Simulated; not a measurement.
# C₃H₉ISn: a spread of methods and bases, part 2 of 2

Gaussian basis; the settings change from run to run. Earlier steps stand in the parts before.

**7. B97M-V/def2-SVPD**

This run has coordinates scaled by 0.92.

in.yaml reads:

```yaml
crystal:
  periodic: [false, false, false]
  atoms:
    - {symbol: C, position_ang: [-1.527569, 1.104141, 0.241158]}
    - {symbol: Sn, position_ang: [0.171532, 0.218055, -0.196199]}
    - {symbol: C, position_ang: [1.301292, -0.083752, 1.383679]}
    - {symbol: C, position_ang: [-0.072746, -1.404493, -1.278349]}
    - {symbol: I, position_ang: [1.426866, 1.820213, -1.639211]}
    - {symbol: H, position_ang: [-2.084493, 0.507559, 0.826206]}
    - {symbol: H, position_ang: [-1.344674, 1.963556, 0.723836]}
    - {symbol: H, position_ang: [-2.030641, 1.302794, -0.602929]}
    - {symbol: H, position_ang: [1.460012, 0.786557, 1.855260]}
    - {symbol: H, position_ang: [0.848318, -0.723105, 2.011697]}
    - {symbol: H, position_ang: [2.182448, -0.467972, 1.099147]}
    - {symbol: H, position_ang: [-0.567499, -2.098886, -0.747884]}
    - {symbol: H, position_ang: [0.822188, -1.768354, -1.546145]}
    - {symbol: H, position_ang: [-0.596994, -1.183082, -2.103679]}
basis:
  gaussian: {orbitals: def2-SVPD}
hamiltonian: {xc: {name: B97M-V}}
output: {forces: true}
```

Command:

```bash
> dft run in.yaml --threads 2 --pin off --events-out ev --progress --plain --max-ram 32768MiB --backend cpu
```

Standard output, shortened:

```text
Functional definition: B97M-V
  name "B97M-V"
  cite "Mardirossian & Head-Gordon, J. Chem. Phys. 142, 074111 (2015) doi:10.1063/1.4907719"
  cite "Becke, J. Chem. Phys. 107, 8554 (1997) doi:10.1063/1.475007"
  cite "Vydrov & Van Voorhis, J. Chem. Phys. 133, 244103 (2010) doi:10.1063/1.3521275"
  # Of w^i u^j: cxij and so on, Table III.
[...]
  gx(w, u) = cx00 + cx01*u + cx02*u^2 + (cx10 + cx11*u)*w
  gss(w, u) = css00 + css02*u^2 + css10*w + (css32*w^3 + css42*w^4)*u^2
  gos(w, u) = cos00 + cos01*u + cos03*u^3 + cos10*w + cos32*w^3*u^2
[...]
      + integral(e_c_pw_mod_opposite_spin*gos(b97_w_opposite, b97_u_opposite)) + vv10(b, c)
1817 factors; their error is unknown
[...]
mean field -17186.06427666 eV, -631.5762130344 hartree, gradient 5.9e-6 eV, S^2 0.000000; 0 other end points of the search recorded, 0 dependent functions left out
[...]
Atom 4 at     1.426866     1.820213    -1.639211 Å, force     1.869836     2.386692    -2.149846 eV/Å
Atom 5 at    -2.084493     0.507559     0.826206 Å, force    -2.364003    -2.253922     2.344579 eV/Å
Atom 6 at    -1.344674     1.963556     0.723836 Å, force     0.569233     3.495406     1.963529 eV/Å
Atom 7 at    -2.030641     1.302794    -0.602929 Å, force    -2.159198     0.867483    -3.313992 eV/Å
Atom 8 at     1.460012     0.786557     1.855260 Å, force     0.731436     3.430487     2.023668 eV/Å
Atom 9 at     0.848318    -0.723105     2.011697 Å, force    -1.664314    -2.544174     2.630676 eV/Å
Atom 10 at     2.182448    -0.467972     1.099147 Å, force     3.605295    -1.559331    -0.984024 eV/Å
Atom 11 at    -0.567499    -2.098886    -0.747884 Å, force    -1.970565    -2.896061     1.973642 eV/Å
Atom 12 at     0.822188    -1.768354    -1.546145 Å, force     3.534474    -1.599806    -1.159761 eV/Å
Atom 13 at    -0.596994    -1.183082    -2.103679 Å, force    -2.109694     0.728791    -3.378816 eV/Å
Dipole moment:    -0.296432    -0.378415     0.340835 e Å
```

Run time: 18 s. Hardware: 2 threads of AMD EPYC 7R13, shared host; peak memory 0.45 GiB.

Largest force 4.050 eV/Å, dipole 2.83 D.

**8. SVWN5/def2-SVP**

in.yaml reads:

```yaml
crystal:
  periodic: [false, false, false]
  atoms:
    - {symbol: C, position_ang: [-1.660402, 1.200153, 0.262128]}
    - {symbol: Sn, position_ang: [0.186448, 0.237016, -0.213259]}
    - {symbol: C, position_ang: [1.414447, -0.091035, 1.503999]}
    - {symbol: C, position_ang: [-0.079072, -1.526623, -1.389509]}
    - {symbol: I, position_ang: [1.550942, 1.978492, -1.781751]}
    - {symbol: H, position_ang: [-2.265753, 0.551695, 0.898050]}
    - {symbol: H, position_ang: [-1.461603, 2.134300, 0.786778]}
    - {symbol: H, position_ang: [-2.207219, 1.416081, -0.655358]}
    - {symbol: H, position_ang: [1.586970, 0.854953, 2.016587]}
    - {symbol: H, position_ang: [0.922085, -0.785984, 2.186627]}
    - {symbol: H, position_ang: [2.372226, -0.508666, 1.194725]}
    - {symbol: H, position_ang: [-0.616847, -2.281398, -0.812918]}
    - {symbol: H, position_ang: [0.893683, -1.922124, -1.680592]}
    - {symbol: H, position_ang: [-0.648906, -1.285959, -2.286608]}
basis:
  gaussian: {orbitals: def2-SVP}
hamiltonian: {xc: {name: SVWN5}}
output: {forces: true}
```

Same command.

Standard output, shortened:

```text
Functional definition: SVWN5
  name "SVWN5"
  cite "Dirac, Proc. Camb. Phil. Soc. 26, 376 (1930) doi:10.1017/S0305004100016108"
  cite "Slater, Phys. Rev. 81, 385 (1951) doi:10.1103/PhysRev.81.385"
  cite "Vosko, Wilk & Nusair, Can. J. Phys. 58, 1200 (1980) doi:10.1139/p80-159"
[...]
1603 factors; their error is unknown
[...]
mean field -17137.49825510 eV, -629.7914446615 hartree, gradient 5.3e-5 eV, S^2 0.000000; 0 other end points of the search recorded, 0 dependent functions left out
[...]
reference -17137.49829523 eV, -629.7914461360 hartree; 37, 37 occupied and 102, 102 virtual orbitals, 1603 factors
Total energy: -17137.49829523 eV, -629.7914461360 hartree
Atom 0 at    -1.660402     1.200153     0.262128 Å, force     0.497363    -0.275152    -0.120092 eV/Å
Atom 1 at     0.186448     0.237016    -0.213259 Å, force    -0.013475    -0.017503     0.015837 eV/Å
[...]
Atom 4 at     1.550942     1.978492    -1.781751 Å, force    -0.015074    -0.019234     0.017304 eV/Å
Atom 5 at    -2.265753     0.551695     0.898050 Å, force    -0.314760    -0.387139     0.355542 eV/Å
Atom 6 at    -1.461603     2.134300     0.786778 Å, force     0.145795     0.533847     0.296152 eV/Å
Atom 7 at    -2.207219     1.416081    -0.655358 Å, force    -0.289201     0.115009    -0.545075 eV/Å
Atom 8 at     1.586970     0.854953     2.016587 Å, force     0.084998     0.559931     0.270826 eV/Å
Atom 9 at     0.922085    -0.785984     2.186627 Å, force    -0.302355    -0.391714     0.360964 eV/Å
Atom 10 at     2.372226    -0.508666     1.194725 Å, force     0.543142    -0.235482    -0.208668 eV/Å
Atom 11 at    -0.616847    -2.281398    -0.812918 Å, force    -0.303083    -0.401522     0.349653 eV/Å
Atom 12 at     0.893683    -1.922124    -1.680592 Å, force     0.573975    -0.201534    -0.155138 eV/Å
Atom 13 at    -0.648906    -1.285959    -2.286608 Å, force    -0.325734     0.169594    -0.508918 eV/Å
Dipole moment:    -0.346628    -0.442416     0.398478 e Å
```

Wall time 1.5 s (2 threads of AMD EPYC 7R13, shared host).

Largest force 0.628 eV/Å, dipole 3.31 D.

**9. B97/def2-SVPD**

This run has charge +1, multiplicity 2, the search for lower states set to light.

in.yaml: that of step 8 with these lines changed.

```diff
@@ -18,4 +18,7 @@
 basis:
-  gaussian: {orbitals: def2-SVP}
-hamiltonian: {xc: {name: SVWN5}}
+  gaussian: {orbitals: def2-SVPD}
+total_charge: 1
+magnetization: {spin_polarized: true, initial_magnetization: 1}
+hamiltonian: {xc: {name: B97}}
+scf: {lower_state_search: light}
 output: {forces: true}
```

Launched as before.

Standard output, shortened:

```text
Functional definition: B97
  name "B97"
  cite "Becke, J. Chem. Phys. 107, 8554 (1997) doi:10.1063/1.475007"
[...]
      + integral(e_c_pw_opposite_spin*poly(b97_u_opposite, cos0, cos1, cos2))
2185 factors; integrals over basis functions are off by at most 1.2e-3 eV
[...]
mean field -17181.23643451 eV, -631.3987931078 hartree, gradient 3.5e-9 eV, S^2 0.754042; 7 other end points of the search recorded, 0 dependent functions left out
[...]
reference -17181.23648574 eV, -631.3987949907 hartree; 37, 36 occupied and 162, 163 virtual orbitals, 2185 factors
Total energy: -17181.23648574 eV, -631.3987949907 hartree
Atom 0 at    -1.660402     1.200153     0.262128 Å, force     0.074738     0.416121     0.079159 eV/Å
Atom 1 at     0.186448     0.237016    -0.213259 Å, force    -1.193351    -0.731322     0.070646 eV/Å
[...]
Atom 4 at     1.550942     1.978492    -1.781751 Å, force     0.431572     0.484570    -0.387488 eV/Å
Atom 5 at    -2.265753     0.551695     0.898050 Å, force    -0.047101    -0.297531     0.182653 eV/Å
Atom 6 at    -1.461603     2.134300     0.786778 Å, force    -0.021052     0.293913     0.187271 eV/Å
Atom 7 at    -2.207219     1.416081    -0.655358 Å, force    -0.144196     0.028556    -0.324009 eV/Å
Atom 8 at     1.586970     0.854953     2.016587 Å, force    -0.035188     0.346161     0.106659 eV/Å
Atom 9 at     0.922085    -0.785984     2.186627 Å, force    -0.419557    -0.224471    -0.027999 eV/Å
Atom 10 at     2.372226    -0.508666     1.194725 Å, force     0.257458    -0.161466    -0.200413 eV/Å
Atom 11 at    -0.616847    -2.281398    -0.812918 Å, force    -0.152904    -0.111207     0.297045 eV/Å
Atom 12 at     0.893683    -1.922124    -1.680592 Å, force     0.264935    -0.198232    -0.112845 eV/Å
Atom 13 at    -0.648906    -1.285959    -2.286608 Å, force    -0.203829     0.128860    -0.262246 eV/Å
Dipole moment:    -0.114645    -0.266034     0.328528 e Å
```

Wall time 6.1 min (2 threads of AMD EPYC 7R13, shared host); peak memory 1.4 GiB.

Largest force 1.401 eV/Å, ⟨S²⟩ 0.754.

**10. All runs side by side**

```
               level  charge  multiplicity  geometry  functions  energy (eV)     time
PBE0-DH/x2c-TZVPPall       0             3   relaxed        339  -364929.703  2.5 min
    wB97M-V/def2-SVP       0             1   relaxed        139   -17185.051     15 s
  wPBEh/x2c-TZVPPall       0             1   relaxed        339  -364941.512    9.5 s
   revPBE0/def2-TZVP       0             1   relaxed        247   -17195.556    8.5 s
   BLYP/x2c-TZVPPall       0             1   relaxed        339  -364978.061    9.5 s
    B97M-V/def2-SVPD       0             1    scaled        199   -17186.064     18 s
      SVWN5/def2-SVP       0             1   relaxed        139   -17137.498    1.5 s
       B97/def2-SVPD       1             2   relaxed        199   -17181.236  6.1 min
```

**11. Summary of results**

The summary covers parts 1 to 2.

```
                                         quantity                   value
                                             runs                       8
                                         quickest   SVWN5/def2-SVP, 1.5 s
                                          slowest  B97/def2-SVPD, 6.1 min
spread of total energies, same state and geometry             347840.6 eV
                  dipole, same state and geometry          2.91 to 3.38 D
```

Run time spans a factor of 243, from SVWN5/def2-SVP to B97/def2-SVPD. The jobs differ in tasks and options as well as level. Total energies at one charge and spin differ by 347841 eV between levels, so only differences within one level mean anything. Some of these runs are scalar-relativistic and others not, which shifts the totals of all-electron atoms past neon by eV; core potentials, where a basis has them, take the core out of the total altogether. At the PBE0-D4/def2-TZVP geometry and in the same state, runs without warnings or point charges leave forces up to 0.63 eV/Å (SVWN5/def2-SVP), against 4.0 eV/Å where the atoms were moved. At that geometry and state the dipole changes by 16 % between the lowest and highest value.
